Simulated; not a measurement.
# Sc2Ta3O: a trial structure relaxed, part 2 of 3

The task: take a trial cell of Sc2Ta3O to zero force and stress.

DFT PBE, scalar-relativistic, plane waves, PAW. The steps go on from the part before.

## (4) Rough relaxation on the coarse mesh

input.yaml reads:

```yaml
crystal:
  lattice:
    - [5.35087294, 0.0, 0.0]
    - [-2.67543647, 4.6339919, 0.0]
    - [0.0, 0.0, 4.06459112]
  atoms:
    - { symbol: Sc, position: [0.66666667, 0.33333333, 0.0] }
    - { symbol: Sc, position: [0.33333333, 0.66666667, 0.0] }
    - { symbol: Ta, position: [0.5, 0.5, 0.5] }
    - { symbol: Ta, position: [0.5, 0.0, 0.5] }
    - { symbol: Ta, position: [0.0, 0.5, 0.5] }
    - { symbol: O, position: [0.0, 0.0, 0.0] }
basis:
  ecutwfc: 420
kpoints:
  mp_grid: { grid: [6, 6, 4] }
hamiltonian:
  xc: pbe
scf:
  occupations: { method: gaussian, width: 0.1 }
  lower_state_search: "off"
output:
  forces: true
  stress: true
  eigenvalues: true
relax:
  adjacent_minimum: "off"
  f_tol: 0.04
  max_steps: 70
  cell: { stress_tol: 0.4 }
```

Started as:

```bash
dft run input.yaml --threads 1 --pin off --max-ram 2560MiB --backend cpu --events-out ev --progress --plain --runs-dir out
```

What it wrote:

```text
Warning: RAYON_NUM_THREADS=1 ignored (pool sized by the plan → 1); use --threads N
Engine: dft, x86_64-unknown-linux-gnu
Pseudopotentials: kind: paw
Pseudopotential: Sc, paw, valence charge 11, recommended cutoff 420 eV (normal), Sc.paw
Pseudopotential: Ta, paw, valence charge 13, recommended cutoff 420 eV (normal), Ta.paw
Pseudopotential: O, paw, valence charge 6, recommended cutoff 420 eV (normal), O.paw
Functional definition: PBE
  parameter kappa = 0.804
  parameter beta = 0.06672455060314922
  exchange = pbe_x(kappa = kappa, mu = beta*pi^2/3)
  correlation = pbe_c(beta = beta)
Crystal: 6 atoms, lattice volume = 100.785 Å³
Basis set: ecut = 420 eV, 1975 PW (Γ), exchange–correlation on 72×72×60 points (8 copies of the dense FFT grid, shifted against one another)
Bands: 41, of which v1, the nominal top of the filled ones, is band 34 counted from 1 (33 counted from 0)
Symmetry: 24 space group operations
Space group: P6/mmm (ITA 191), of the structure as read, at distance tolerance 4.7e-5 Å
k-points: 21 of 144
Non-local potential: Sc, projectors of the file, l = 0: 3, l = 1: 2, l = 2: 3, l = 3: 1
Non-local potential: Ta, projectors of the file, l = 0: 3, l = 1: 2, l = 2: 2, l = 3: 1
Non-local potential: O, projectors of the file, l = 0: 2, l = 1: 2, l = 2: 1
PAW form: soft (Blöchl's): semilocal exchange-correlation on the pseudo side does not see the compensation charge
PAW one-centre angular grid: Sc, 590 points (default); XC on 64 Gauss nodes
PAW one-centre angular grid: Ta, 590 points (default); XC on 64 Gauss nodes
PAW one-centre angular grid: O, 110 points (default); XC on 64 Gauss nodes
Initial density: superposition of atomic densities (neutral atoms: chi_scale 0, normalization atom), corrected by the library's trained network
Initial wavefunctions: pseudopotential atomic-orbital guess
Functional: x = pbe(κ = 0.804, μ = 0.2195149727645171), c = pbe(β = 0.06672455060314922)
SCF iter   1: F=—  HF=-34622.645722 eV  |F-HF|=—  |Δ(HF+E_count)|=         —  Δρ=1.84e-2  dr2=4.86e-1  ethr=1.77e-3  ⟨swp⟩=6.2  Hψ=3502  notcnv=0
preconditioner: auto → Kerker (q_TF=auto, 2.549 Å⁻¹)  [metal: Δε(μ)=0.011 eV  Ē_g=4.604 eV  σ=0.100 eV  W_gap=0.06  n_scr=26 (ndim 8)  ℏωp=19.2 eV  f_vac=0.002  D(μ)=7.97/eV (n_scr^D=82)]
SCF iter   2: F=—  HF=-34622.610768 eV  |F-HF|=—  |Δ(HF+E_count)|=   3.50e-2  Δρ=8.46e-3  dr2=1.20e-1  ethr=7.26e-4  ⟨swp⟩=1.2  Hψ=1034  notcnv=0  defer=1
SCF iter   3: F=—  HF=-34622.599633 eV  |F-HF|=—  |Δ(HF+E_count)|=   1.11e-2  Δρ=1.34e-3  dr2=2.92e-3  ethr=1.80e-4  ⟨swp⟩=1.4  Hψ=849  notcnv=0  defer=1
SCF iter   4: F=—  HF=-34622.599471 eV  |F-HF|=—  |Δ(HF+E_count)|=   1.62e-4  Δρ=3.68e-4  dr2=1.86e-4  ethr=4.35e-6  ⟨swp⟩=2.0  Hψ=1101  notcnv=0  defer=1
SCF iter   5: F=—  HF=-34622.599455 eV  |F-HF|=—  |Δ(HF+E_count)|=   1.56e-5  Δρ=1.35e-4  dr2=2.34e-5  ethr=2.78e-7  ⟨swp⟩=2.0  Hψ=1123  notcnv=0  defer=1
SCF iter   6: F=—  HF=-34622.599458 eV  |F-HF|=—  |Δ(HF+E_count)|=   2.84e-6  Δρ=3.82e-5  dr2=2.19e-6  ethr=3.49e-8  ⟨swp⟩=2.0  Hψ=1123  notcnv=0  defer=5
SCF iter   7: F=—  HF=-34622.599459 eV  |F-HF|=—  |Δ(HF+E_count)|=   7.30e-7  Δρ=1.10e-5  dr2=1.91e-7  ethr=3.27e-9  ⟨swp⟩=2.0  Hψ=1113  notcnv=0  defer=5
SCF iter   8: F=-34622.599459 eV  HF=-34622.599459 eV  |F-HF|=3.64e-11  |Δ(HF+E_count)|=   7.70e-8  Δρ=3.57e-6  dr2=2.23e-8  ethr=1.49e-10  ⟨swp⟩=9.9  Hψ=3292  notcnv=0
SCF 1 converged in 8 iterations: F = -34622.599459 eV  dr2 = 2.23e-8
relax step   1: F+E_penalty+E_count = -34622.59945910 eV  Δ(F+E_penalty+E_count) = +0.000e0 eV  max|allowed force component| = 3.701e-17 eV/Å  Δτ_max = 0.0000 Å  P = +34.045 GPa  Ω = 100.785 Å³  (8 SCF iters, dr2 threshold 1.00e-7 eV, accepted)
Crystal: 6 atoms, lattice volume = 109.668 Å³
Basis set: ecut = 420 eV, 2121 PW (Γ), exchange–correlation on 72×72×60 points (8 copies of the dense FFT grid, shifted against one another)
Initial density: handed on by an earlier stage of this run
Initial wavefunctions: those handed on with the density
SCF iter   1: F=—  HF=-34625.040882 eV  |F-HF|=—  |Δ(HF+E_count)|=         —  Δρ=4.95e-2  dr2=5.10e0  ethr=3.10e-3  ⟨swp⟩=8.2  Hψ=3184  notcnv=0
preconditioner: auto → Kerker (q_TF=auto, 2.513 Å⁻¹)  [metal: Δε(μ)=0.043 eV  Ē_g=4.554 eV  σ=0.100 eV  W_gap=0.24  n_scr=26 (ndim 8)  ℏωp=18.4 eV  f_vac=0.002  D(μ)=7.46/eV (n_scr^D=70)]
SCF iter   2: F=—  HF=-34624.629178 eV  |F-HF|=—  |Δ(HF+E_count)|=   4.12e-1  Δρ=1.80e-2  dr2=1.06e0  ethr=3.10e-3  ⟨swp⟩=2.0  Hψ=1129  notcnv=0  defer=18
SCF iter   3: F=—  HF=-34624.500339 eV  |F-HF|=—  |Δ(HF+E_count)|=   1.29e-1  Δρ=5.65e-3  dr2=3.92e-2  ethr=1.59e-3  ⟨swp⟩=2.0  Hψ=945  notcnv=0  defer=26
SCF iter   4: F=—  HF=-34624.490537 eV  |F-HF|=—  |Δ(HF+E_count)|=   9.80e-3  Δρ=2.80e-3  dr2=2.17e-2  ethr=5.85e-5  ⟨swp⟩=2.0  Hψ=1376  notcnv=0  defer=29
SCF iter   5: F=—  HF=-34624.488353 eV  |F-HF|=—  |Δ(HF+E_count)|=   2.18e-3  Δρ=1.06e-3  dr2=1.29e-3  ethr=3.23e-5  ⟨swp⟩=1.7  Hψ=856  notcnv=0  defer=29
SCF iter   6: F=—  HF=-34624.488449 eV  |F-HF|=—  |Δ(HF+E_count)|=   9.60e-5  Δρ=1.82e-4  dr2=5.51e-5  ethr=1.92e-6  ⟨swp⟩=2.0  Hψ=1107  notcnv=0  defer=29
SCF iter   7: F=—  HF=-34624.488450 eV  |F-HF|=—  |Δ(HF+E_count)|=   5.78e-7  Δρ=6.81e-5  dr2=9.11e-6  ethr=8.23e-8  ⟨swp⟩=2.0  Hψ=1119  notcnv=0  defer=29
SCF iter   8: F=—  HF=-34624.488454 eV  |F-HF|=—  |Δ(HF+E_count)|=   4.13e-6  Δρ=2.64e-5  dr2=7.91e-7  ethr=1.36e-8  ⟨swp⟩=2.0  Hψ=1089  notcnv=0  defer=29
SCF iter   9: F=-34624.488454 eV  HF=-34624.488454 eV  |F-HF|=3.02e-8  |Δ(HF+E_count)|=   1.05e-7  Δρ=6.59e-6  dr2=7.31e-8  ethr=8.96e-10  ⟨swp⟩=10.6  Hψ=3397  notcnv=0
SCF 2 converged in 9 iterations: F = -34624.488454 eV  dr2 = 7.31e-8
relax step   2: F+E_penalty+E_count = -34624.48845413 eV  Δ(F+E_penalty+E_count) = -1.889e0 eV  max|allowed force component| = 3.701e-17 eV/Å  Δτ_max = 0.0000 Å  P = +20.013 GPa  Ω = 109.668 Å³  energy of the carried Pulay correction = -9.487e-3 eV  (9 SCF iters, dr2 threshold 6.00e-7 eV, accepted)
Crystal: 6 atoms, lattice volume = 116.614 Å³
Basis set: ecut = 420 eV, 2301 PW (Γ), exchange–correlation on 72×72×60 points (8 copies of the dense FFT grid, shifted against one another)
SCF iter   1: F=—  HF=-34625.922881 eV  |F-HF|=—  |Δ(HF+E_count)|=         —  Δρ=3.80e-2  dr2=3.18e0  ethr=3.10e-3  ⟨swp⟩=8.7  Hψ=3377  notcnv=0
preconditioner: auto → Kerker (q_TF=auto, 2.488 Å⁻¹)  [metal: Δε(μ)=0.030 eV  Ē_g=4.310 eV  σ=0.100 eV  W_gap=0.17  n_scr=26 (ndim 8)  ℏωp=17.9 eV  f_vac=0.002  D(μ)=6.51/eV (n_scr^D=70)]
SCF iter   2: F=—  HF=-34625.676839 eV  |F-HF|=—  |Δ(HF+E_count)|=   2.46e-1  Δρ=1.48e-2  dr2=7.05e-1  ethr=3.10e-3  ⟨swp⟩=1.9  Hψ=1098  notcnv=0  defer=10
SCF iter   3: F=—  HF=-34625.599857 eV  |F-HF|=—  |Δ(HF+E_count)|=   7.70e-2  Δρ=5.03e-3  dr2=2.49e-2  ethr=1.05e-3  ⟨swp⟩=2.0  Hψ=967  notcnv=0  defer=24
SCF iter   4: F=—  HF=-34625.596556 eV  |F-HF|=—  |Δ(HF+E_count)|=   3.30e-3  Δρ=3.02e-3  dr2=2.37e-2  ethr=3.71e-5  ⟨swp⟩=2.0  Hψ=1318  notcnv=0  defer=24
SCF iter   5: F=—  HF=-34625.594485 eV  |F-HF|=—  |Δ(HF+E_count)|=   2.07e-3  Δρ=6.10e-4  dr2=1.62e-3  ethr=3.54e-5  ⟨swp⟩=1.1  Hψ=846  notcnv=0  defer=24
SCF iter   6: F=—  HF=-34625.594354 eV  |F-HF|=—  |Δ(HF+E_count)|=   1.31e-4  Δρ=3.42e-4  dr2=1.70e-4  ethr=2.41e-6  ⟨swp⟩=2.0  Hψ=979  notcnv=0  defer=24
SCF iter   7: F=—  HF=-34625.594395 eV  |F-HF|=—  |Δ(HF+E_count)|=   4.08e-5  Δρ=6.52e-5  dr2=7.98e-6  ethr=2.53e-7  ⟨swp⟩=2.0  Hψ=935  notcnv=0  defer=24
SCF iter   8: F=—  HF=-34625.594397 eV  |F-HF|=—  |Δ(HF+E_count)|=   2.15e-6  Δρ=3.15e-5  dr2=1.77e-6  ethr=1.19e-8  ⟨swp⟩=2.0  Hψ=1126  notcnv=0  defer=24
SCF iter   9: F=-34625.594397 eV  HF=-34625.594397 eV  |F-HF|=9.08e-9  |Δ(HF+E_count)|=   2.07e-7  Δρ=5.67e-6  dr2=4.87e-8  ethr=8.96e-10  ⟨swp⟩=9.7  Hψ=3321  notcnv=0
SCF 3 converged in 9 iterations: F = -34625.594397 eV  dr2 = 4.87e-8
relax step   3: F+E_penalty+E_count = -34625.59439702 eV  Δ(F+E_penalty+E_count) = -1.106e0 eV  max|allowed force component| = 2.236e-17 eV/Å  Δτ_max = 0.0000 Å  P = +11.319 GPa  Ω = 116.614 Å³  energy of the carried Pulay correction = -1.647e-2 eV  (9 SCF iters, dr2 threshold 6.00e-7 eV, accepted)
[... from here on, the SCF cycles and remarks between the steps are left out ...]
relax step   4: F+E_penalty+E_count = -34626.31626788 eV  Δ(F+E_penalty+E_count) = -7.219e-1 eV  max|allowed force component| = 7.401e-17 eV/Å  Δτ_max = 0.0000 Å  P = +5.721 GPa  Ω = 121.843 Å³  energy of the carried Pulay correction = -2.156e-2 eV  (8 SCF iters, dr2 threshold 6.00e-7 eV, accepted)
relax step   5: F+E_penalty+E_count = -34626.84115107 eV  Δ(F+E_penalty+E_count) = -5.249e-1 eV  max|allowed force component| = 4.163e-17 eV/Å  Δτ_max = 0.0000 Å  P = +5.110 GPa  Ω = 121.500 Å³  energy of the carried Pulay correction = -2.166e-2 eV  (7 SCF iters, dr2 threshold 6.00e-7 eV, accepted)
relax step   6: F+E_penalty+E_count = -34627.14733660 eV  Δ(F+E_penalty+E_count) = -3.062e-1 eV  max|allowed force component| = 2.776e-17 eV/Å  Δτ_max = 0.0000 Å  P = +2.209 GPa  Ω = 123.808 Å³  energy of the carried Pulay correction = -2.407e-2 eV  (7 SCF iters, dr2 threshold 6.00e-7 eV, accepted)
relax step   7: F+E_penalty+E_count = -34627.22152848 eV  Δ(F+E_penalty+E_count) = -7.419e-2 eV  max|allowed force component| = 1.850e-17 eV/Å  Δτ_max = 0.0000 Å  P = +0.271 GPa  Ω = 125.150 Å³  energy of the carried Pulay correction = -2.558e-2 eV  (7 SCF iters, dr2 threshold 6.00e-7 eV, accepted)
relax step   8: F+E_penalty+E_count = -34627.22391592 eV  Δ(F+E_penalty+E_count) = -2.387e-3 eV  max|allowed force component| = 1.349e-17 eV/Å  Δτ_max = 0.0000 Å  P = -0.096 GPa  Ω = 125.766 Å³  energy of the carried Pulay correction = -2.606e-2 eV  (6 SCF iters, dr2 threshold 6.00e-7 eV, accepted)
relax step   9: F+E_penalty+E_count = -34627.52740008 eV  Δ(F+E_penalty+E_count) = -3.035e-1 eV  max|allowed force component| = 1.850e-17 eV/Å  Δτ_max = 0.0000 Å  P = +2.195 GPa  Ω = 125.766 Å³  stress off target by 5.62e0 GPa  SCF on the basis re-selected at this cell (its energy is not comparable with the rows above)  (7 SCF iters)
relax step  10: F+E_penalty+E_count = -34627.59504657 eV  Δ(F+E_penalty+E_count) = -6.765e-2 eV  max|allowed force component| = 1.850e-17 eV/Å  Δτ_max = 0.0000 Å  P = +0.544 GPa  Ω = 128.194 Å³  energy of the carried Pulay correction = -2.165e-3 eV  (7 SCF iters, dr2 threshold 6.00e-7 eV, accepted)
relax step  11: F+E_penalty+E_count = -34627.60196574 eV  Δ(F+E_penalty+E_count) = -6.919e-3 eV  max|allowed force component| = 3.469e-17 eV/Å  Δτ_max = 0.0000 Å  P = -0.157 GPa  Ω = 129.382 Å³  energy of the carried Pulay correction = -3.337e-3 eV  (6 SCF iters, dr2 threshold 6.00e-7 eV, accepted)
Basis set: ecut = 420 eV, 2509 PW (Γ), exchange–correlation on 72×72×80 points (8 copies of the dense FFT grid, shifted against one another)
iter 1 solved again at ethr=4.41e-6 eV; its pass at ethr=3.10e-3 eV (dr2=2.96e-3 eV) is discarded
SCF iter   1: F=—  HF=-34627.605962 eV  |F-HF|=—  |Δ(HF+E_count)|=         —  Δρ=2.91e-4  dr2=1.62e-5  ethr=4.41e-6  ⟨swp⟩=2.4  Hψ=5358  notcnv=0
eigensolver tolerance schedule: the retry pair's looser diagonalisation over-reported the residual by 181.58 of it (diagonalisation noise at 0.35 of the residual, at the tolerance the schedule requests for it); recorded, not acted on — ethr = c·dr2/N_el stays at c = 1.0e-1
preconditioner: auto → Kerker (q_TF=auto, 2.445 Å⁻¹)  [metal: Δε(μ)=0.044 eV  Ē_g=3.921 eV  σ=0.100 eV  W_gap=0.23  n_scr=28 (ndim 8)  ℏωp=17.0 eV  f_vac=0.000  D(μ)=5.47/eV (n_scr^D=58)]
SCF iter   2: F=—  HF=-34627.606304 eV  |F-HF|=—  |Δ(HF+E_count)|=   3.42e-4  Δρ=1.44e-4  dr2=2.82e-6  ethr=2.42e-8  ⟨swp⟩=2.0  Hψ=1162  notcnv=0
SCF iter   3: F=—  HF=-34627.606418 eV  |F-HF|=—  |Δ(HF+E_count)|=   1.14e-4  Δρ=1.40e-5  dr2=5.80e-8  ethr=4.20e-9  ⟨swp⟩=2.0  Hψ=1135  notcnv=0
SCF iter   4: F=—  HF=-34627.606419 eV  |F-HF|=—  |Δ(HF+E_count)|=   8.53e-7  Δρ=2.60e-6  dr2=1.45e-8  ethr=8.66e-11  ⟨swp⟩=2.0  Hψ=1133  notcnv=0
iter 5 did not close the SCF: its close was put off for the readings that it lacked (scf_convergence_deferred on its scf_iter line)
SCF iter   5: F=-34627.606419 eV  HF=-34627.606419 eV  |F-HF|=1.53e-10  |Δ(HF+E_count)|=   3.75e-9  Δρ=8.17e-7  dr2=1.57e-9  ethr=2.17e-11  ⟨swp⟩=2.0  Hψ=1130  notcnv=0
SCF iter   6: F=-34627.606419 eV  HF=-34627.606419 eV  |F-HF|=0.00e0  |Δ(HF+E_count)|=  5.24e-10  Δρ=1.85e-7  dr2=4.81e-11  ethr=2.34e-12  ⟨swp⟩=3.5  Hψ=2857  notcnv=0
SCF 12 converged in 6 iterations: F = -34627.606419 eV  dr2 = 4.81e-11
relax step  12: F+E_penalty+E_count = -34627.60641887 eV  Δ(F+E_penalty+E_count) = -4.453e-3 eV  max|allowed force component| = 3.701e-17 eV/Å  Δτ_max = 0.0000 Å  P = -0.142 GPa  Ω = 129.382 Å³  stress off target by 1.97e-1 GPa  SCF on the basis re-selected at this cell (its energy is not comparable with the rows above)  (6 SCF iters)
basis re-selected at this cell: Δ(F+E_penalty+E_count) = -4.453e-3 eV, ΔP = +0.015 GPa vs the last step (what re-selecting the basis moved, of the pressure what is left beyond the Pulay correction that the steps carried, after the strain that the cell walked since its last selection, with what the two solves' SCF thresholds leave and, on support functions, any second-order correction that the steps lacked; it is no measure of the basis error at this ecutwfc). The dense FFT grid was sized anew with the basis: this SCF ran on 36×36×40 points, the steps before it on 36×36×36, so part of this shift can come from that change (see relax.cell in the input reference). This SCF's stress stands 1.97e-1 GPa from its target on what of the cell is left free (relax.cell.stress_tol is 4.00e-1 GPa) and its largest allowed force component is 3.70e-17 eV/Å (relax.f_tol is 4.00e-2 eV/Å): within both
SCF converged after 6 iterations
Free energy (F): -34627.606419 eV
Harris-Foulkes:  -34627.606419 eV  (|F-HF|=0.00e0)
Internal energy: -34627.579077 eV  (E = F + TS)
E sigma→0 (E₀):  -34627.592748 eV
Entropy (-TS):   -0.027342 eV (-4.557 meV/atom)
Fermi energy:    10.970886 eV
--- Per-component energies (eV) ---
  E_band       = -889.937706
  E_kinetic    = 1785.563686
  E_local      = -4713.994374  (includes V_loc(G=0)·N_el)
  E_nonlocal   = 265.491627
  E_hartree    = 1667.202532
  E_xc         = -931.929203
  E_vxc        = -956.770320  (∫ρ·V_xc dr)
  E_paw        = -27257.848463  (= ΣΔE_a)
  E_vpaw       = -604.636094  (= ΣTr[D̂ρ^β])
  E_aug_tail   = 0.002717  (compensation charges beyond the density's cutoff)
  E_ewald      = -5442.067599
  E_smearing   = -0.027342  (= −TS)
  E_closure    = 0.000000  (closes the sum)
  Σ components = -34627.606419   (vs F -34627.606419, Δ=0.00e0)
--- Forces (eV/Å), atoms counted from 1 ---
  atom   1  Sc     0.00000000     0.00000000     0.00000000
  atom   2  Sc     0.00000000    -0.00000000     0.00000000
  atom   3  Ta     0.00000000     0.00000000     0.00000000
  atom   4  Ta     0.00000000     0.00000000     0.00000000
  atom   5  Ta     0.00000000    -0.00000000     0.00000000
  atom   6  O      0.00000000    -0.00000000     0.00000000
  max |Σ_I F_I| component: 2.31e-18 eV/Å
--- Stress (GPa, compression-positive) ---
       -0.114124       0.000000       0.000000
        0.000000      -0.114124       0.000000
        0.000000       0.000000      -0.197351
  P = ⅓ Tr σ = -0.1419 GPa (-1.419 kbar)
--- Band table (eV; the first three rows and the last of 21) ---
  k-point 0: bands = ["-56.2828", "-56.0676", "-56.0676", "-38.6458", "-38.5745", "-24.0832", "-23.3446", "-23.3446", "-22.8616", "-22.5400", "-22.5400", "-22.2601", "-21.8736", "-21.8736", "-17.4402", "-17.4402", "-17.1661", "-17.1661", "-17.1348", "-17.0880", "-5.2326", "4.7918", "7.6531", "8.2515", "8.5411", "8.5411", "8.6265", "8.6265", "8.9557", "9.1386", "10.1124", "10.1124", "10.7442", "10.7442", "11.7273", "11.7273", "11.8942", "11.9379", "12.5879", "13.4412", "13.4412"]
  k-point 1: bands = ["-56.2828", "-56.0676", "-56.0676", "-38.6460", "-38.5744", "-24.0851", "-23.3445", "-23.3445", "-22.8551", "-22.5413", "-22.5413", "-22.2601", "-21.8736", "-21.8736", "-17.4372", "-17.4372", "-17.1666", "-17.1666", "-17.1487", "-17.0823", "-5.2301", "4.9751", "7.6498", "7.8199", "8.4067", "8.4067", "8.5547", "8.5547", "8.7436", "9.6298", "10.5106", "10.5106", "10.5502", "10.5502", "11.3870", "11.8963", "11.8963", "12.0792", "12.9658", "13.2466", "13.2466"]
  k-point 2: bands = ["-56.2828", "-56.0676", "-56.0676", "-38.6462", "-38.5744", "-24.0869", "-23.3444", "-23.3444", "-22.8487", "-22.5425", "-22.5425", "-22.2601", "-21.8735", "-21.8735", "-17.4343", "-17.4343", "-17.1672", "-17.1672", "-17.1626", "-17.0765", "-5.2276", "5.1725", "7.4919", "7.6165", "8.3015", "8.3015", "8.4798", "8.4798", "8.9321", "9.8711", "10.4428", "10.4428", "10.5199", "10.9873", "10.9873", "11.8848", "11.9567", "11.9567", "12.9242", "12.9242", "13.8111"]
  k-point 20: bands = ["-56.1761", "-56.1761", "-56.0674", "-38.6104", "-38.6104", "-23.2884", "-23.2884", "-23.1119", "-22.6979", "-22.6979", "-22.5704", "-22.5704", "-22.5436", "-22.1538", "-17.4677", "-17.3018", "-17.3018", "-17.1341", "-17.1186", "-17.1186", "-5.2118", "8.0732", "8.0732", "8.1424", "8.1424", "8.3868", "9.1456", "9.1456", "10.0830", "10.1338", "10.4097", "10.4097", "10.4920", "11.0645", "11.0645", "11.5388", "11.6040", "11.6040", "11.9520", "12.4899", "12.4899"]
--- Relaxed structure (10 steps of the walk, 10 accepted, 2 SCFs on fresh bases) ---
  F+E_penalty+E_count = -34627.60641887 eV   max|allowed force component| = 3.701e-17 eV/Å   (the final SCF, on the basis selected at the relaxed cell)
  cell:  # Å, volume = 129.3822 Å³
    - [5.247145583671684, 0.0, 0.0]
    - [-2.623572791835842, 4.5441613728150045, 0.0]
    - [0.0, 0.0, 5.426221886208627]
  atoms:
    - { symbol: Sc, position: [0.6666666666666666, 0.33333333333333326, 0.0] }
    - { symbol: Sc, position: [0.33333333333333326, 0.6666666666666665, 0.0] }
    - { symbol: Ta, position: [0.5, 0.5, 0.49999999999999994] }
    - { symbol: Ta, position: [0.5, -2.222355071181463e-35, 0.49999999999999994] }
    - { symbol: Ta, position: [0.0, 0.5, 0.49999999999999994] }
    - { symbol: O, position: [1.9439542824585917e-36, -3.3479634838577876e-35, 0.0] }
```

It took 2.1 min on 1 thread of Intel Xeon at 2.70GHz, shared host; peak memory 0.47 GiB.

Step by step:

| step | energy from step 1 (eV/cell) | largest force component (eV/Å) | pressure (GPa) | volume (Å³) |
| --- | --- | --- | --- | --- |
| 1 | 0.0000 | 0.0000 | 34.04 | 100.79 |
| 2 | -1.8890 | 0.0000 | 20.01 | 109.67 |
| 3 | -2.9949 | 0.0000 | 11.32 | 116.61 |
| 4 | -3.7168 | 0.0000 | 5.72 | 121.84 |
| 5 | -4.2417 | 0.0000 | 5.11 | 121.50 |
| 6 | -4.5479 | 0.0000 | 2.21 | 123.81 |
| 7 | -4.6221 | 0.0000 | 0.27 | 125.15 |
| 8 | -4.6245 | 0.0000 | -0.10 | 125.77 |
| 9 | -4.9279 | 0.0000 | 2.20 | 125.77 |
| 10 | -4.9956 | 0.0000 | 0.54 | 128.19 |
| 11 | -5.0025 | 0.0000 | -0.16 | 129.38 |
| 12 | -5.0070 | 0.0000 | -0.14 | 129.38 |

Step 1 is the start. Steps 9, 12 each repeat the geometry before them on a plane-wave basis chosen anew, so the energy can jump there without any move.

|  | before | after | change |
| --- | --- | --- | --- |
| a (Å) | 5.351 | 5.247 | -1.9 % |
| b (Å) | 5.351 | 5.247 | -1.9 % |
| c (Å) | 4.065 | 5.426 | +33.5 % |
| volume (Å³/atom) | 16.80 | 21.56 | +28.4 % |
| shortest distance (Å) | 2.553 | 2.624 | +2.8 % |
| space group (0.01 Å) | P6/mmm | P6/mmm | same |

The run keeps the 24 symmetry operations of the start, so it could not have lowered the symmetry.

## (5) Spin check on a coarse mesh

input.yaml reads:

```yaml
crystal:
  lattice:
    - [5.2471455837, 0.0, 0.0]
    - [-2.6235727918, 4.5441613728, 0.0]
    - [0.0, 0.0, 5.4262218862]
  atoms:
    - { symbol: Sc, position: [0.6666666667, 0.3333333333, 0.0] }
    - { symbol: Sc, position: [0.3333333333, 0.6666666667, 0.0] }
    - { symbol: Ta, position: [0.5, 0.5, 0.5], spin: 1.0 }
    - { symbol: Ta, position: [0.5, 0.0, 0.5], spin: 1.0 }
    - { symbol: Ta, position: [0.0, 0.5, 0.5], spin: 1.0 }
    - { symbol: O, position: [0.0, 0.0, 0.0] }
basis:
  ecutwfc: 420
kpoints:
  mp_grid: { grid: [6, 6, 4] }
hamiltonian:
  xc: pbe
scf:
  occupations: { method: gaussian, width: 0.1 }
  lower_state_search: "off"
output:
  forces: true
  stress: true
  eigenvalues: true
  populations: true
magnetization:
  spin_polarized: true
```

Started as:

```bash
dft run input.yaml --threads 1 --pin off --max-ram 2560MiB --backend cpu --events-out ev --progress --plain --runs-dir out
```

What it wrote, shortened:

```text
[...]
SCF converged after 20 iterations
Magnetization: -0.0000 μB (33.5000 up, 33.5000 down)
Absolute magnetization: 0.0000 μB (∫|ρ↑−ρ↓|, with the PAW one-centre terms)
Spin contamination: 0.0000 ħ² per cell (⟨S²⟩ above its minimum at these occupations)
[...]
        0.000000       0.000000      -0.197363
  P = ⅓ Tr σ = -0.1419 GPa (-1.419 kbar)
--- Band table (eV; the first three rows and the last of 42) ---
[...]
--- Löwdin populations: 6 sites ---
  site symbol       q [e]    m [muB]
     0     Sc     10.3891    -0.0000
     1     Sc     10.3891    -0.0000
     2     Ta     13.0627    -0.0000
     3     Ta     13.0627    -0.0000
     4     Ta     13.0627    -0.0000
     5      O      6.6920     0.0000
  spilling = 0.005101 (of n_electrons = 67.000000)
```

Wall time 56 s (1 thread of Intel Xeon at 2.70GHz, shared host); peak memory 0.53 GiB.

Site by site:

| atom | Löwdin electrons |
| --- | --- |
| Sc1 | 10.39 |
| Sc2 | 10.39 |
| Ta3 | 13.06 |
| Ta4 | 13.06 |
| Ta5 | 13.06 |
| O6 | 6.69 |

The Löwdin counts miss 0.34 of the 67 electrons, which the atomic orbitals do not span, so they are no charges.

The same cell is solved with trial moments on Ta. The largest site moment that stays is 0.00 μB and the cell's total 0.00 μB. The workflow keeps spin only above 0.25 μB on a site, so the next run goes without spin.

(Part 2 of 3 ends here.)
